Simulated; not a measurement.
**SrCu2Sb2: lattice vibrations and screening**

Aim: for SrCu2Sb2, find the equilibrium cell, relax to small forces and stress, get the zone-centre modes and read the electric field gradients at the nuclei.

Method: DFT LDA, scalar-relativistic, plane waves, PAW.

**Measured values to compare with.**

“Crystal Growth and Physical Properties of SrCu2As2, SrCu2Sb2 and BaCu2Sb2”, 2011, arxiv:1112.2722 reports, for a powder of SrCu2Sb2 at 300 K: lattice constant a 4.5162 ± 0.0002 Å; lattice constant c 10.9008 ± 0.0005 Å.

The runs below are set against these values where they give the same quantity.

**1. The starting structure**

The structure is tetragonal, space group P4/nmm (No. 129). The conventional cell has a = 4.566 Å, b = 4.566 Å, c = 10.759 Å, α = 90.00°, β = 90.00°, γ = 90.00°. Sr (site symmetry 4mm) has 8 Cu at 3.42 to 3.52 Å and 9 Sb at 3.43 to 3.93 Å in its first shell of neighbours. Cu (site symmetry 4mm) is surrounded by 5 Sb at 2.57 to 2.69 Å. Cu (site symmetry -4m2) has 4 Sb at 2.67 Å and 4 Cu at 3.23 Å and 4 Sr at 3.42 Å in its first shell of neighbours. Around Sb (site symmetry 4mm) lie 5 Cu at 2.57 to 2.67 Å. Sb (site symmetry -4m2) is surrounded by 4 Cu at 2.69 Å.

Structure file:

```cif
data_structure
_symmetry_space_group_name_H-M 'P4/nmm:1'
_symmetry_Int_Tables_number 129
_cell_length_a 4.5663
_cell_length_b 4.5663
_cell_length_c 10.7594
_cell_angle_alpha 90.000
_cell_angle_beta 90.000
_cell_angle_gamma 90.000
_cell_volume 224.34
loop_
_atom_site_label
_atom_site_type_symbol
_atom_site_symmetry_multiplicity
_atom_site_Wyckoff_symbol
_atom_site_fract_x
_atom_site_fract_y
_atom_site_fract_z
_atom_site_occupancy
Sr1 Sr 2 c 0.50000 0.00000 0.23661 1
Cu1 Cu 2 c 0.50000 0.00000 0.63291 1
Cu2 Cu 2 a 0.00000 0.00000 0.00000 1
Sb1 Sb 2 c 0.00000 0.50000 0.12853 1
Sb2 Sb 2 b 0.50000 0.50000 0.50000 1
```

The structure comes from the Materials Project (structure only).

**2. A first look at the start**

Contents of input.yaml:

```yaml
crystal:
  lattice:
    - [4.56626323, 0.0, 0.0]
    - [0.0, 4.56626323, 0.0]
    - [0.0, 0.0, 10.75939482]
  atoms:
    - { symbol: Sr, position: [0.5, 0.0, 0.23660942] }
    - { symbol: Sr, position: [0.0, 0.5, 0.76339058] }
    - { symbol: Cu, position: [0.5, 0.0, 0.63291326] }
    - { symbol: Cu, position: [0.0, 0.0, 0.0] }
    - { symbol: Cu, position: [0.0, 0.5, 0.36708674] }
    - { symbol: Cu, position: [0.5, 0.5, 0.0] }
    - { symbol: Sb, position: [0.0, 0.5, 0.1285345] }
    - { symbol: Sb, position: [0.5, 0.5, 0.5] }
    - { symbol: Sb, position: [0.0, 0.0, 0.5] }
    - { symbol: Sb, position: [0.5, 0.0, 0.8714655] }
basis:
  ecutwfc: 420
kpoints:
  mp_grid: { grid: [4, 4, 2] }
hamiltonian:
  xc: lda
scf:
  occupations: { method: gaussian, width: 0.1 }
output:
  forces: true
  stress: true
  eigenvalues: true
```

Run with:

```sh
dft run input.yaml --threads 2 --pin off --max-ram 6144MiB --backend cpu --events-out ev --progress --plain --runs-dir out
```

Standard output, cut to the lines that bear on the results:

```text
Warning: RAYON_NUM_THREADS=2 ignored (pool sized by the plan → 2); use --threads N
[...]
Pseudopotentials: kind: paw
Pseudopotential: Sr, paw, valence charge 10, recommended cutoff 420 eV (normal), Sr.paw
Pseudopotential: Cu, paw, valence charge 19, recommended cutoff 420 eV (normal), Cu.paw
Pseudopotential: Sb, paw, valence charge 15, recommended cutoff 420 eV (normal), Sb.paw
Functional definition: SPW92
[...]
Crystal: 10 atoms, lattice volume = 224.342 Å³
Basis set: ecut = 420 eV, 4387 PW (Γ)
Bands: 94, of which v1, the nominal top of the filled ones, is band 78 counted from 1 (77 counted from 0)
Symmetry: 16 space group operations
Space group: P4/nmm (ITA 129), of the structure as read, at distance tolerance 6.1e-5 Å
[...]
Entropy (-TS):   -0.018115 eV (-1.812 meV/atom)
Fermi energy:    11.476700 eV
[...]
--- Forces (eV/Å), atoms counted from 1 ---
  atom   1  Sr    -0.00000000     0.00000000    -0.13030822
  atom   2  Sr     0.00000000     0.00000000     0.13030822
  atom   3  Cu    -0.00000000     0.00000000    -0.03487462
  atom   4  Cu     0.00000000     0.00000000     0.00000000
  atom   5  Cu     0.00000000     0.00000000     0.03487462
  atom   6  Cu    -0.00000000     0.00000000    -0.00000000
  atom   7  Sb    -0.00000000     0.00000000    -0.12597448
  atom   8  Sb     0.00000000     0.00000000     0.00000000
[...]
--- Stress (GPa, compression-positive) ---
       -4.796455      -0.000000       0.000000
       -0.000000      -4.796455       0.000000
        0.000000       0.000000      -4.046894
  P = ⅓ Tr σ = -4.5466 GPa (-45.466 kbar)
--- Band table (eV; the first three rows and the last of 12) ---
[...]
```

Run time: 17 s. Hardware: 2 threads of Intel Xeon at 2.50GHz (Skylake/Cascade Lake), shared host; peak memory 0.66 GiB.

From the probe: pressure -4.5 GPa, largest force 0.13 eV/Å, gap on this mesh none (metal). The gap decides the next run's mesh: 8×8×4 points.

**3. Full relaxation**

Changes to input.yaml since step 2:

```diff
@@ -19,3 +19,3 @@
 kpoints:
-  mp_grid: { grid: [4, 4, 2] }
+  mp_grid: { grid: [8, 8, 4] }
 hamiltonian:
@@ -28 +28,10 @@
   eigenvalues: true
+  write_density: true
+  write_potential: true
+  elf: true
+  volumetric_format: npy
+relax:
+  adjacent_minimum: "off"
+  f_tol: 0.005
+  max_steps: 80
+  cell: { stress_tol: 0.05 }
```

Run with:

```sh
dft run input.yaml --threads 2 --pin off --max-ram 6144MiB --backend cpu --events-out ev --progress --plain --runs-dir out
```

Standard output:

```text
Warning: RAYON_NUM_THREADS=2 ignored (pool sized by the plan → 2); use --threads N
Engine: dft, x86_64-unknown-linux-gnu
Pseudopotentials: kind: paw
Pseudopotential: Sr, paw, valence charge 10, recommended cutoff 420 eV (normal), Sr.paw
Pseudopotential: Cu, paw, valence charge 19, recommended cutoff 420 eV (normal), Cu.paw
Pseudopotential: Sb, paw, valence charge 15, recommended cutoff 420 eV (normal), Sb.paw
Functional definition: SPW92
  exchange = slater_x
  correlation = pw_c
Crystal: 10 atoms, lattice volume = 224.342 Å³
Basis set: ecut = 420 eV, 4387 PW (Γ)
Bands: 94, of which v1, the nominal top of the filled ones, is band 78 counted from 1 (77 counted from 0)
Symmetry: 16 space group operations
Space group: P4/nmm (ITA 129), of the structure as read, at distance tolerance 6.1e-5 Å
k-points: 45 of 256
Non-local potential: Sr, projectors of the file, l = 0: 3, l = 1: 2, l = 2: 2
Non-local potential: Cu, projectors of the file, l = 0: 3, l = 1: 2, l = 2: 3, l = 3: 1
Non-local potential: Sb, projectors of the file, l = 0: 2, l = 1: 2, l = 2: 2, l = 3: 2
PAW form: soft (Blöchl's): semilocal exchange-correlation on the pseudo side does not see the compensation charge
PAW frozen core: Sr, regenerated for the run's functional, and the local potential with it (the file was generated under x = pbe(κ = 0.804, μ = 0.2195149727645171), c = pbe(β = 0.06672455060314922))
PAW frozen core: Cu, regenerated for the run's functional, and the local potential with it (the file was generated under x = pbe(κ = 0.804, μ = 0.2195149727645171), c = pbe(β = 0.06672455060314922))
PAW frozen core: Sb, regenerated for the run's functional, and the local potential with it (the file was generated under x = pbe(κ = 0.804, μ = 0.2195149727645171), c = pbe(β = 0.06672455060314922))
PAW one-centre angular grid: Sr, 110 points (default); XC on 64 Gauss nodes
PAW one-centre angular grid: Cu, 590 points (default); XC on 64 Gauss nodes
PAW one-centre angular grid: Sb, 590 points (default); XC on 64 Gauss nodes
Initial density: superposition of atomic densities (neutral atoms: chi_scale 0, normalization atom), corrected by the library's trained network
Initial wavefunctions: pseudopotential atomic-orbital guess
Functional: x = slater, c = lda
SCF iter   1: F=—  HF=-58459.289191 eV  |F-HF|=—  |Δ(HF+E_count)|=         —  Δρ=1.07e-2  dr2=1.09e-1  ethr=1.77e-3  ⟨swp⟩=8.5  Hψ=18807  notcnv=0  defer=41
preconditioner: auto → Kerker (q_TF=auto, 2.568 Å⁻¹)  [metal: Δε(μ)=0.023 eV  Ē_g=9.157 eV  σ=0.100 eV  W_gap=0.13  n_scr=56 (ndim 8)  ℏωp=22.2 eV  f_vac=0.001  D(μ)=3.54/eV (n_scr^D=16)]
SCF iter   2: F=—  HF=-58459.269752 eV  |F-HF|=—  |Δ(HF+E_count)|=   1.94e-2  Δρ=3.04e-3  dr2=9.34e-3  ethr=6.96e-5  ⟨swp⟩=2.2  Hψ=6989  notcnv=0  defer=162
SCF iter   3: F=—  HF=-58459.267869 eV  |F-HF|=—  |Δ(HF+E_count)|=   1.88e-3  Δρ=1.95e-3  dr2=4.19e-3  ethr=5.99e-6  ⟨swp⟩=2.8  Hψ=7382  notcnv=0  defer=162
SCF iter   4: F=—  HF=-58459.267177 eV  |F-HF|=—  |Δ(HF+E_count)|=   6.92e-4  Δρ=3.21e-4  dr2=3.65e-4  ethr=2.69e-6  ⟨swp⟩=2.4  Hψ=5998  notcnv=0  defer=162
SCF iter   5: F=—  HF=-58459.267167 eV  |F-HF|=—  |Δ(HF+E_count)|=   9.92e-6  Δρ=1.13e-4  dr2=8.83e-5  ethr=2.34e-7  ⟨swp⟩=2.0  Hψ=4734  notcnv=0  defer=162
SCF iter   6: F=—  HF=-58459.267372 eV  |F-HF|=—  |Δ(HF+E_count)|=   2.05e-4  Δρ=7.40e-5  dr2=1.17e-5  ethr=5.66e-8  ⟨swp⟩=2.0  Hψ=5308  notcnv=0  defer=162
SCF iter   7: F=—  HF=-58459.267371 eV  |F-HF|=—  |Δ(HF+E_count)|=   9.99e-7  Δρ=5.81e-5  dr2=8.87e-6  ethr=7.47e-9  ⟨swp⟩=2.0  Hψ=7316  notcnv=0  defer=162
SCF iter   8: F=—  HF=-58459.267369 eV  |F-HF|=—  |Δ(HF+E_count)|=   1.74e-6  Δρ=1.64e-5  dr2=1.46e-6  ethr=5.69e-9  ⟨swp⟩=2.0  Hψ=4923  notcnv=0  defer=162
SCF iter   9: F=-58459.267368 eV  HF=-58459.267368 eV  |F-HF|=7.47e-8  |Δ(HF+E_count)|=   3.43e-7  Δρ=4.08e-6  dr2=8.85e-8  ethr=6.41e-11  ⟨swp⟩=14.4  Hψ=36303  notcnv=0
SCF 1 converged in 9 iterations: F = -58459.267368 eV  dr2 = 8.85e-8
relax step   1: F+E_penalty+E_count = -58459.26736842 eV  Δ(F+E_penalty+E_count) = +0.000e0 eV  max|allowed force component| = 7.069e-2 eV/Å  Δτ_max = 0.0000 Å  P = -4.417 GPa  Ω = 224.342 Å³  (9 SCF iters, dr2 threshold 1.00e-7 eV, accepted)
[... 17 lines left out ...]
relax step   2: F+E_penalty+E_count = -58459.44078001 eV  Δ(F+E_penalty+E_count) = -1.734e-1 eV  max|allowed force component| = 1.215e-1 eV/Å  Δτ_max = 0.0074 Å  P = +2.105 GPa  Ω = 204.919 Å³  energy of the carried Pulay correction = +5.469e-3 eV  (10 SCF iters, dr2 threshold 1.00e-6 eV, accepted)
[... 14 lines left out ...]
relax step   3: F+E_penalty+E_count = -58459.48002202 eV  Δ(F+E_penalty+E_count) = -3.924e-2 eV  max|allowed force component| = 9.798e-3 eV/Å  Δτ_max = 0.0104 Å  P = -0.272 GPa  Ω = 210.834 Å³  energy of the carried Pulay correction = +3.751e-3 eV  (9 SCF iters, dr2 threshold 1.00e-6 eV, accepted)
[... 12 lines left out ...]
relax step   4: F+E_penalty+E_count = -58459.48099369 eV  Δ(F+E_penalty+E_count) = -9.717e-4 eV  max|allowed force component| = 3.589e-3 eV/Å  Δτ_max = 0.0014 Å  P = -0.031 GPa  Ω = 210.183 Å³  energy of the carried Pulay correction = +3.938e-3 eV  (7 SCF iters, dr2 threshold 3.70e-7 eV, accepted)
[... 13 lines left out ...]
relax step   5: F+E_penalty+E_count = -58459.48105821 eV  Δ(F+E_penalty+E_count) = -6.453e-5 eV  max|allowed force component| = 4.582e-3 eV/Å  Δτ_max = 0.0018 Å  P = +0.001 GPa  Ω = 210.106 Å³  energy of the carried Pulay correction = +3.960e-3 eV  (8 SCF iters, dr2 threshold 1.49e-8 eV, accepted)
[... 11 lines left out ...]
relax step   6: F+E_penalty+E_count = -58459.47684305 eV  Δ(F+E_penalty+E_count) = +4.215e-3 eV  max|allowed force component| = 4.598e-3 eV/Å  Δτ_max = 0.0000 Å  P = +0.005 GPa  Ω = 210.106 Å³  stress off target by 7.57e-3 GPa  SCF on the basis re-selected at this cell (its energy is not comparable with the rows above)  (6 SCF iters)
basis re-selected at this cell: Δ(F+E_penalty+E_count) = +4.215e-3 eV, ΔP = +0.004 GPa vs the last step (what re-selecting the basis moved, of the pressure what is left beyond the Pulay correction that the steps carried, after the strain that the cell walked since its last selection, with what the two solves' SCF thresholds leave and, on support functions, any second-order correction that the steps lacked; it is no measure of the basis error at this ecutwfc). The dense FFT grid was sized anew with the basis: this SCF ran on 30×30×72 points, the steps before it on 32×32×72, so part of this shift can come from that change (see relax.cell in the input reference). This SCF's stress stands 7.57e-3 GPa from its target on what of the cell is left free (relax.cell.stress_tol is 5.00e-2 GPa) and its largest allowed force component is 4.60e-3 eV/Å (relax.f_tol is 5.00e-3 eV/Å): within both
SCF converged after 6 iterations
Free energy (F): -58459.476843 eV
Harris-Foulkes:  -58459.476843 eV  (|F-HF|=2.18e-11)
Internal energy: -58459.460976 eV  (E = F + TS)
E sigma→0 (E₀):  -58459.468909 eV
Entropy (-TS):   -0.015867 eV (-1.587 meV/atom)
Fermi energy:    12.413586 eV
--- Per-component energies (eV) ---
  E_band       = -2415.762248
  E_kinetic    = 2541.381027
  E_local      = -29008.173502  (includes V_loc(G=0)·N_el)
  E_nonlocal   = 3470.572180
  E_hartree    = 12835.548158
  E_xc         = -1256.960028
  E_vxc        = -1183.170901  (∫ρ·V_xc dr)
  E_paw        = -29290.784532  (= ΣΔE_a)
  E_vpaw       = -3907.467946  (= ΣTr[D̂ρ^β])
  E_aug_tail   = 0.000884  (compensation charges beyond the density's cutoff)
  E_ewald      = -17755.667368
  E_core_change = 4.622205  (= ΣΔE_core)
  E_smearing   = -0.015867  (= −TS)
  E_closure    = 0.000000  (closes the sum)
  Σ components = -58459.476843   (vs F -58459.476843, Δ=0.00e0)
--- Forces (eV/Å), atoms counted from 1 ---
  atom   1  Sr    -0.00000000     0.00000000     0.00459776
  atom   2  Sr     0.00000000    -0.00000000    -0.00459776
  atom   3  Cu    -0.00000000     0.00000000     0.00121451
  atom   4  Cu    -0.00000000     0.00000000    -0.00000000
  atom   5  Cu     0.00000000    -0.00000000    -0.00121451
  atom   6  Cu     0.00000000    -0.00000000     0.00000000
  atom   7  Sb    -0.00000000    -0.00000000     0.00071891
  atom   8  Sb    -0.00000000     0.00000000    -0.00000000
  atom   9  Sb     0.00000000    -0.00000000     0.00000000
  atom  10  Sb     0.00000000     0.00000000    -0.00071891
  max |Σ_I F_I| component: 7.26e-18 eV/Å
--- Stress (GPa, compression-positive) ---
        0.007566       0.000000       0.000000
        0.000000       0.007566       0.000000
        0.000000       0.000000       0.001021
  P = ⅓ Tr σ = 0.0054 GPa (0.054 kbar)
--- Band table (eV; the first three rows and the last of 45) ---
  k-point 0: bands = ["-99.9453", "-99.9453", "-99.5684", "-99.5681", "-57.7870", "-57.7869", "-57.7574", "-57.7574", "-57.7574", "-57.7574", "-57.4082", "-57.4076", "-57.3896", "-57.3896", "-57.3860", "-57.3860", "-22.8770", "-22.8767", "-16.7615", "-16.7133", "-16.6206", "-16.5903", "-16.5903", "-16.5687", "-16.5489", "-16.5489", "-16.5466", "-16.4882", "-16.1185", "-16.1161", "-16.1142", "-16.1141", "-16.1141", "-16.1112", "-16.1089", "-16.1089", "-16.1046", "-16.1006", "-5.0675", "-5.0219", "-4.9346", "-4.9346", "-4.9320", "-4.9320", "0.0168", "1.5380", "2.6424", "4.8575", "6.7142", "7.2650", "7.3588", "7.3588", "8.1153", "8.3596", "8.4823", "8.4823", "8.8626", "8.8626", "8.8685", "8.9346", "8.9508", "9.0169", "9.0192", "9.0192", "9.3699", "9.4663", "9.5671", "9.7659", "9.8123", "9.8952", "9.8991", "9.8991", "10.3948", "10.3948", "12.4384", "12.5342", "12.7342", "12.8594", "12.8594", "12.9945", "14.3582", "14.6242", "14.6242", "14.6425", "14.7919", "15.0988", "15.0988", "16.0387", "16.3027", "16.3416", "16.7804", "16.8676", "16.9867", "16.9867"]
[... 3 lines left out ...]
--- Relaxed structure (5 steps of the walk, 5 accepted, 1 SCFs on fresh bases) ---
  F+E_penalty+E_count = -58459.47684305 eV   max|allowed force component| = 4.598e-3 eV/Å   (the final SCF, on the basis selected at the relaxed cell)
  cell:  # Å, volume = 210.1055 Å³
    - [4.4749150590846885, 1.492549741479721e-34, -1.8996086359373213e-34]
    - [-4.296734104259803e-34, 4.4749150590846885, -1.266405841255521e-34]
    - [-7.886303139096494e-34, -2.984006782373428e-34, 10.492233068025424]
  atoms:
    - { symbol: Sr, position: [0.5, -2.6756271965307904e-35, 0.23665203998407672] }
    - { symbol: Sr, position: [2.4548534610989128e-34, 0.5, 0.7633479600159232] }
    - { symbol: Cu, position: [0.5, 1.0148930745461611e-35, 0.6325733916382646] }
    - { symbol: Cu, position: [7.514492381818927e-33, 1.805718846919794e-35, -2.8639974297546753e-34] }
    - { symbol: Cu, position: [-5.053047002166887e-33, 0.5, 0.3674266083617352] }
    - { symbol: Cu, position: [0.5, 0.5, 2.5059977510353414e-34] }
    - { symbol: Sb, position: [-5.805649694612886e-33, 0.5, 0.1282933603582215] }
    - { symbol: Sb, position: [0.5, 0.5, 0.5] }
    - { symbol: Sb, position: [3.0443497034769694e-33, 4.876758929637396e-36, 0.5] }
    - { symbol: Sb, position: [0.5, -9.621713563879199e-36, 0.8717066396417784] }
```

Wall time 6.7 min (2 threads of Intel Xeon at 2.50GHz (Skylake/Cascade Lake), shared host); peak memory 1 GiB.

The steps of the relaxation:

| step | E - E(step 1) (eV/cell) | largest force component (eV/Å) | pressure (GPa) | volume (Å³) |
| --- | --- | --- | --- | --- |
| 1 | 0.0000 | 0.0707 | -4.42 | 224.34 |
| 2 | -0.1734 | 0.1215 | 2.10 | 204.92 |
| 3 | -0.2127 | 0.0098 | -0.27 | 210.83 |
| 4 | -0.2136 | 0.0036 | -0.03 | 210.18 |
| 5 | -0.2137 | 0.0046 | 0.00 | 210.11 |
| 6 | -0.2095 | 0.0046 | 0.01 | 210.11 |

Step 1 is the start. Step 6 repeats the geometry before it on a plane-wave basis chosen anew for that cell, so its energy need not be comparable with the rows above.

|  | before | after | change |
| --- | --- | --- | --- |
| a (Å) | 4.566 | 4.475 | -2.0 % |
| b (Å) | 4.566 | 4.475 | -2.0 % |
| c (Å) | 10.759 | 10.492 | -2.5 % |
| volume (Å³/atom) | 22.43 | 21.01 | -6.3 % |
| shortest distance (Å) | 2.567 | 2.509 | -2.2 % |
| space group (0.01 Å) | P4/nmm | P4/nmm | same |

Forces and stress were held to the start's 16 operations: a distortion of lower symmetry was not tested.

Density in a lattice plane of the grid's cell (edges 4.47 and 10.49 Å, at 0.000 of the third edge), which holds Sr and Cu and Sb.

Values in e/Å³, 12 rows by 6 columns:
```
 0.78  0.33  0.89  6.59  0.89  0.33
 0.09  0.16  0.98  8.66  0.98  0.16
 0.04  0.08  0.25  0.46  0.25  0.08
 0.09  0.12  1.00 21.71  1.00  0.12
 0.89  0.43  0.66  7.22  0.66  0.43
21.77  1.55  0.20  0.15  0.20  1.55
 0.89  0.36  0.09  0.04  0.09  0.36
 0.09  0.08  0.19  0.56  0.19  0.08
 0.04  0.07  1.55  1.67  1.55  0.07
 0.09  0.08  0.48  1.67  0.48  0.08
 0.78  0.23  0.08  0.06  0.08  0.23
70.06  1.72  0.19  0.17  0.19  1.72
```
Columns run along the first of these edges and rows up along the second, over one cell in 6 and 12 even steps from the bottom left corner. Atoms in the plane (fractional): Sr at (0.50, 0.24), Cu at (0.50, 0.63), Cu at (0.00, 1.00), Sb at (0.00, 0.50), Sb at (0.50, 0.87).

ELF in the same plane.

Ten even steps from ' ' (0.00) to '@' (0.93):
```
--::::==------==::::
::::++==      ==++::
--==++--      --++==
..::++++--::--++++::
  ..--++++==++++--..
....::::..::..::::..
++++--..==%%==..--++
==++==::--**--::==++
  ::==--......--==::
    --==::::::==--  
  ::====......====::
==++++::      ::++++
++++::  ::--::  ::++
....  ++@@@@@@++  ..
    ..%%##  ##%%..  
..    ##%%++%%##    
--::  ..##%%##..  ::
::::::..      ..::::
--::::::......::::::
@@==..--======--..==
```
Columns run along the first of these edges and rows up along the second, over one cell in 10 and 20 even steps from the bottom left corner. Atoms in the plane (fractional): Sr at (0.50, 0.24), Cu at (0.50, 0.63), Cu at (0.00, 1.00), Sb at (0.00, 0.50), Sb at (0.50, 0.87).

Both are smooth fields of the valence electrons: close to the nuclei they are not physical.

The highest ELF values outside the cores: 0.61 beside Sb, off the lines to its neighbours, 1.3 Å from Sb.

[end of part 1 of 4]
